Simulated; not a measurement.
**CH3BClFO: single points with varied inputs**

How do the results and run time of CH3BClFO respond when the settings are drawn wide?

The runs use an electronic-structure code, Gaussian basis; the settings change from run to run.

## 1. The relaxed structure

An earlier PBE0-D4 in a triple-zeta def2 set relaxation fixed the geometry.

8 atoms, charge 0, spin multiplicity 1.

Atoms are counted from 1 here; the program's logs count them from 0.

Bond lengths: O1–B2 1.340 Å, O1–H6 0.965 Å, B2–C3 1.589 Å, B2–H7 1.193 Å, C3–F4 1.375 Å, C3–Cl5 1.786 Å, C3–H8 1.091 Å. Angles: B2–O1–H6 112.7°, O1–B2–C3 119.4°, O1–B2–H7 119.7°, C3–B2–H7 121.0°, B2–C3–F4 111.4°, B2–C3–Cl5 105.0°, B2–C3–H8 116.9°, F4–C3–Cl5 109.0°, F4–C3–H8 107.9°, Cl5–C3–H8 106.3°.

Geometry (Å):

```mol
CH3BClFO
  3D, bonds by distance, orders not assigned

  8  7  0  0  0  0  0  0  0  0999 V2000
   -0.9205    0.2060    1.4284 O   0  0
    0.2567    0.1935    0.7891 B   0  0
    0.3155   -0.2837   -0.7253 C   0  0
   -0.8797   -0.8343   -1.1255 F   0  0
    0.6138    1.2042   -1.6672 Cl  0  0
   -1.6455   -0.1177    0.8800 H   0  0
    1.2410    0.5556    1.3570 H   0  0
    1.1108   -0.9806   -0.9922 H   0  0
  1  2  8  0
  2  3  8  0
  3  4  8  0
  3  5  8  0
  1  6  8  0
  2  7  8  0
  3  8  8  0
M  END
```

## 2. PBE-QIDH/def2-TZVPP

This run has atoms shaken by 0.08 Å, a grid of angular degree 23, high accuracy.

File in.yaml:

```yaml
crystal:
  periodic: [false, false, false]
  atoms:
    - {symbol: O, position_ang: [-1.028187, 0.141641, 1.446805]}
    - {symbol: B, position_ang: [0.282152, 0.211731, 0.921499]}
    - {symbol: C, position_ang: [0.172696, -0.367550, -0.787911]}
    - {symbol: F, position_ang: [-0.861688, -0.872127, -1.150006]}
    - {symbol: Cl, position_ang: [0.686114, 1.255077, -1.616166]}
    - {symbol: H, position_ang: [-1.697124, -0.168439, 0.766366]}
    - {symbol: H, position_ang: [1.090138, 0.528137, 1.408712]}
    - {symbol: H, position_ang: [1.139345, -1.059065, -0.948132]}
basis:
  gaussian: {orbitals: def2-TZVPP, final_grid: {core_spheres: 8, valence_spheres: 7, degree: 23}}
hamiltonian: {xc: {name: PBE-QIDH}}
accuracy: high
output: {forces: true}
```

Run with:

```
dft run in.yaml --threads 2 --pin off --events-out ev --progress --plain --max-ram 4352MiB
```

The log of the run, cut to the lines that bear on the results:

```text
Functional definition: PBE-QIDH
  name "PBE-QIDH"
  cite "Brémond, Sancho-García, Pérez-Jiménez & Adamo, J. Chem. Phys. 141, 031101 (2014) doi:10.1063/1.4890314"
  cite "Perdew, Burke & Ernzerhof, Phys. Rev. Lett. 77, 3865 (1996) doi:10.1103/PhysRevLett.77.3865"
[...]
3584 factors; integrals over basis functions are off by at most 1.4e-8 eV
[...]
mean field -19026.95052394 eV, -699.2275348247 hartree, gradient 1.3e-8 eV, S^2 0.000000; 0 other end points of the search recorded, 0 dependent functions left out
9 core orbitals not correlated: weight in the atoms' cores, before any rotation towards them, 1.000 or more for the frozen orbitals, at most 0.000 for the correlated occupied ones
reference -19026.95052512 eV, -699.2275348677 hartree; 15, 15 occupied and 184, 184 virtual orbitals, 3584 factors
second order -28.77818370 eV of doubles, -0.00000000 eV of singles
[...]
Total energy: -19036.54325301 eV, -699.5800611158 hartree
Atom 0 at    -1.028187     0.141641     1.446805 Å, force     1.061285    -0.128798    -1.479253 eV/Å
Atom 1 at     0.282152     0.211731     0.921499 Å, force   -10.448646    -3.992443    -6.471249 eV/Å
Atom 2 at     0.172696    -0.367550    -0.787911 Å, force    10.915097     3.185450     5.225747 eV/Å
Atom 3 at    -0.861688    -0.872127    -1.150006 Å, force    -6.388358    -2.446429    -2.419786 eV/Å
Atom 4 at     0.686114     1.255077    -1.616166 Å, force    -0.728358    -1.129768     0.112042 eV/Å
Atom 5 at    -1.697124    -0.168439     0.766366 Å, force     1.617751     0.638030     1.465775 eV/Å
Atom 6 at     1.090138     0.528137     1.408712 Å, force     6.297540     2.423602     3.821681 eV/Å
Atom 7 at     1.139345    -1.059065    -0.948132 Å, force    -2.326311     1.450356    -0.254957 eV/Å
Dipole moment:    -0.021425    -0.358640     0.090159 e Å
```

Run time: 42 s. Hardware: 2 threads of Arm Neoverse V1, shared host; peak memory 1.2 GiB.

Largest force 12.922 eV/Å, dipole 1.78 D.

## 3. BHLYP/6-31G

Options: multiplicity 3, atoms shaken by 0.15 Å, the search for lower states set to full.

File in.yaml:

```yaml
crystal:
  periodic: [false, false, false]
  atoms:
    - {symbol: O, position_ang: [-1.027865, 0.115752, 1.552511]}
    - {symbol: B, position_ang: [0.191474, 0.276017, 0.618307]}
    - {symbol: C, position_ang: [0.089114, -0.336043, -0.524902]}
    - {symbol: F, position_ang: [-0.638696, -0.691579, -1.512225]}
    - {symbol: Cl, position_ang: [0.400269, 1.487909, -1.879237]}
    - {symbol: H, position_ang: [-1.779533, 0.093035, 0.922508]}
    - {symbol: H, position_ang: [1.392488, 0.443471, 1.584808]}
    - {symbol: H, position_ang: [1.191177, -1.028827, -0.771865]}
basis:
  gaussian: {orbitals: 6-31G}
magnetization: {spin_polarized: true, initial_magnetization: 2}
hamiltonian: {xc: {name: BHLYP}}
scf: {lower_state_search: full}
output: {forces: true}
```

Same command.

The log of the run, cut to the lines that bear on the results:

```text
Functional definition: BHLYP
  name "BHLYP"
  cite "Becke, J. Chem. Phys. 98, 1372 (1993) doi:10.1063/1.464304"
  cite "Becke, Phys. Rev. A 38, 3098 (1988) doi:10.1103/PhysRevA.38.3098"
  cite "Lee, Yang & Parr, Phys. Rev. B 37, 785 (1988) doi:10.1103/PhysRevB.37.785"
[...]
641 factors; integrals over basis functions are off by at most 2.3e-4 eV
[...]
mean field -19035.67510473 eV, -699.5481572549 hartree, gradient 8.1e-7 eV, S^2 2.007855; 9 other end points of the search recorded, 0 dependent functions left out
[...]
reference -19035.67524313 eV, -699.5481623409 hartree; 25, 23 occupied and 30, 32 virtual orbitals, 641 factors
Total energy: -19035.67524313 eV, -699.5481623409 hartree
Atom 0 at    -1.027865     0.115752     1.552511 Å, force     1.823923     1.530635    -2.809151 eV/Å
Atom 1 at     0.191474     0.276017     0.618307 Å, force    -0.304520     2.863485    15.118468 eV/Å
Atom 2 at     0.089114    -0.336043    -0.524902 Å, force     8.542502    -8.702341    -5.864957 eV/Å
Atom 3 at    -0.638696    -0.691579    -1.512225 Å, force    -4.418183    -0.454175    -3.027616 eV/Å
Atom 4 at     0.400269     1.487909    -1.879237 Å, force     0.461302     2.742350    -2.390802 eV/Å
Atom 5 at    -1.779533     0.093035     0.922508 Å, force    -0.242639    -0.269561     0.975677 eV/Å
Atom 6 at     1.392488     0.443471     1.584808 Å, force    -2.881618    -0.147789    -3.138988 eV/Å
Atom 7 at     1.191177    -1.028827    -0.771865 Å, force    -2.980766     2.437397     1.137369 eV/Å
Dipole moment:     0.010926     0.053734    -0.518719 e Å
```

Run time: 10 s. Hardware: 2 threads of Arm Neoverse V1, shared host.

Largest force 15.390 eV/Å, dipole 2.51 D, ⟨S²⟩ 2.008.

## 4. BLYP/def2-SVP

This run has charge +1, multiplicity 2, atoms shaken by 0.15 Å, D3(BJ) with three-body dispersion.

File in.yaml:

```yaml
crystal:
  periodic: [false, false, false]
  atoms:
    - {symbol: O, position_ang: [-1.046023, -0.104065, 1.346980]}
    - {symbol: B, position_ang: [0.230013, 0.477058, 0.622719]}
    - {symbol: C, position_ang: [0.047518, -0.175987, -0.856446]}
    - {symbol: F, position_ang: [-0.832682, -0.853447, -1.156766]}
    - {symbol: Cl, position_ang: [0.639302, 1.051159, -1.987321]}
    - {symbol: H, position_ang: [-1.682840, -0.060972, 0.849348]}
    - {symbol: H, position_ang: [1.011584, 0.623444, 1.394363]}
    - {symbol: H, position_ang: [1.212865, -1.142314, -1.007264]}
basis:
  gaussian: {orbitals: def2-SVP}
total_charge: 1
magnetization: {spin_polarized: true, initial_magnetization: 1}
hamiltonian: {xc: {name: BLYP}, dispersion: d3bjatm}
output: {forces: true}
```

Launched as before.

The log of the run, cut to the lines that bear on the results:

```text
Functional definition: BLYP
  name "BLYP"
  cite "Becke, Phys. Rev. A 38, 3098 (1988) doi:10.1103/PhysRevA.38.3098"
  cite "Lee, Yang & Parr, Phys. Rev. B 37, 785 (1988) doi:10.1103/PhysRevB.37.785"
[...]
972 factors; their error is unknown
[...]
mean field -19024.71528211 eV, -699.1453912024 hartree, gradient 5.3e-5 eV, S^2 0.757862; 4 other end points of the search recorded, 0 dependent functions left out
[...]
reference -19024.71556025 eV, -699.1454014238 hartree; 24, 23 occupied and 65, 66 virtual orbitals, 972 factors
Total energy: -19025.06420644 eV, -699.1582139349 hartree
Atom 0 at    -1.046023    -0.104065     1.346980 Å, force    15.312907     2.014108     6.835087 eV/Å
Atom 1 at     0.230013     0.477058     0.622719 Å, force    -5.864331    -4.236506     2.047833 eV/Å
Atom 2 at     0.047518    -0.175987    -0.856446 Å, force    11.541671     4.713684     2.042342 eV/Å
Atom 3 at    -0.832682    -0.853447    -1.156766 Å, force    -9.620887    -6.207462    -3.323572 eV/Å
Atom 4 at     0.639302     1.051159    -1.987321 Å, force    -0.215774     0.526226    -0.628361 eV/Å
Atom 5 at    -1.682840    -0.060972     0.849348 Å, force   -12.464599     0.298129    -8.938493 eV/Å
Atom 6 at     1.011584     0.623444     1.394363 Å, force     2.604076     1.149388     1.070938 eV/Å
Atom 7 at     1.212865    -1.142314    -1.007264 Å, force    -1.293063     1.742435     0.894225 eV/Å
Dipole moment:     0.169538    -0.066886    -0.120627 e Å
```

Run time: 3.2 s. Hardware: 2 threads of Arm Neoverse V1, shared host.

Largest force 16.890 eV/Å, ⟨S²⟩ 0.758.

## 5. LC-wPBE/def2-mTZVP

Set apart from the defaults: unrestricted orbitals.

File in.yaml:

```yaml
crystal:
  periodic: [false, false, false]
  atoms:
    - {symbol: O, position_ang: [-0.920467, 0.206011, 1.428410]}
    - {symbol: B, position_ang: [0.256749, 0.193466, 0.789064]}
    - {symbol: C, position_ang: [0.315473, -0.283739, -0.725278]}
    - {symbol: F, position_ang: [-0.879706, -0.834317, -1.125516]}
    - {symbol: Cl, position_ang: [0.613824, 1.204212, -1.667217]}
    - {symbol: H, position_ang: [-1.645531, -0.117720, 0.879977]}
    - {symbol: H, position_ang: [1.240987, 0.555630, 1.356953]}
    - {symbol: H, position_ang: [1.110773, -0.980643, -0.992191]}
basis:
  gaussian: {orbitals: def2-mTZVP}
magnetization: {spin_polarized: true, initial_magnetization: 0}
hamiltonian: {xc: {name: LC-wPBE}}
```

Same command.

The log of the run, cut to the lines that bear on the results:

```text
Functional definition: LC-wPBE
  name "LC-wPBE"
  cite "Vydrov & Scuseria, J. Chem. Phys. 125, 234109 (2006) doi:10.1063/1.2409292"
  cite "Heyd & Scuseria, J. Chem. Phys. 120, 7274 (2004) doi:10.1063/1.1668634"
  cite "Ernzerhof & Perdew, J. Chem. Phys. 109, 3313 (1998) doi:10.1063/1.476928"
  cite "Perdew, Burke & Ernzerhof, Phys. Rev. Lett. 77, 3865 (1996) doi:10.1103/PhysRevLett.77.3865"
  parent pbe
[...]
1014 factors; their error is unknown
355 factors; integrals over basis functions are off by at most 2.2e-5 eV
[...]
mean field -19045.12189291 eV, -699.8953203171 hartree, gradient 7.4e-5 eV, S^2 0.000000; 0 other end points of the search recorded, 0 dependent functions left out
reference -19045.12189292 eV, -699.8953203174 hartree; 24, 24 occupied and 88, 88 virtual orbitals, 1014 factors
Total energy: -19045.12189292 eV, -699.8953203174 hartree
```

It took 3 s on 2 threads of Arm Neoverse V1, shared host.

⟨S²⟩ 0.000.

## 6. revPBE/def2-TZVPP

Options: atoms shaken by 0.15 Å.

File in.yaml:

```yaml
crystal:
  periodic: [false, false, false]
  atoms:
    - {symbol: O, position_ang: [-1.024343, 0.422264, 1.394390]}
    - {symbol: B, position_ang: [0.331032, 0.012489, 1.071038]}
    - {symbol: C, position_ang: [0.195510, -0.116902, -0.732426]}
    - {symbol: F, position_ang: [-0.733934, -0.803288, -1.017203]}
    - {symbol: Cl, position_ang: [0.778321, 1.258764, -1.711628]}
    - {symbol: H, position_ang: [-1.530696, 0.003468, 0.955968]}
    - {symbol: H, position_ang: [1.124704, 0.680595, 1.309747]}
    - {symbol: H, position_ang: [0.922081, -0.870421, -0.759292]}
basis:
  gaussian: {orbitals: def2-TZVPP}
hamiltonian: {xc: {name: revPBE}}
output: {forces: true}
```

Same command.

The log of the run, cut to the lines that bear on the results:

```text
Functional definition: revPBE
  name "revPBE"
  cite "Zhang & Yang, Phys. Rev. Lett. 80, 890 (1998) doi:10.1103/PhysRevLett.80.890"
  cite "Perdew, Burke & Ernzerhof, Phys. Rev. Lett. 77, 3865 (1996) doi:10.1103/PhysRevLett.77.3865"
[...]
1127 factors; their error is unknown
[...]
mean field -19043.37314565 eV, -699.8310550407 hartree, gradient 2.1e-5 eV, S^2 0.000000; 0 other end points of the search recorded, 0 dependent functions left out
[...]
reference -19043.37319329 eV, -699.8310567914 hartree; 24, 24 occupied and 184, 184 virtual orbitals, 1127 factors
Total energy: -19043.37319329 eV, -699.8310567914 hartree
Atom 0 at    -1.024343     0.422264     1.394390 Å, force    13.188660     7.190430    10.920451 eV/Å
Atom 1 at     0.331032     0.012489     1.071038 Å, force    -6.910274     2.499782    -4.671322 eV/Å
Atom 2 at     0.195510    -0.116902    -0.732426 Å, force    10.156952     2.551244     6.261943 eV/Å
Atom 3 at    -0.733934    -0.803288    -1.017203 Å, force   -11.843424    -4.901851    -4.165876 eV/Å
Atom 4 at     0.778321     1.258764    -1.711628 Å, force    -0.584714     0.195830     0.054878 eV/Å
Atom 5 at    -1.530696     0.003468     0.955968 Å, force   -11.304155    -8.759777    -9.708950 eV/Å
Atom 6 at     1.124704     0.680595     1.309747 Å, force     3.815934     1.740429     2.398341 eV/Å
Atom 7 at     0.922081    -0.870421    -0.759292 Å, force     3.481022    -0.516087    -1.089465 eV/Å
Dipole moment:    -0.024584    -0.419567     0.157401 e Å
```

Run time: 3.1 s. Hardware: 2 threads of Arm Neoverse V1, shared host.

Largest force 18.571 eV/Å, dipole 2.16 D.

[end of part 1 of 2]
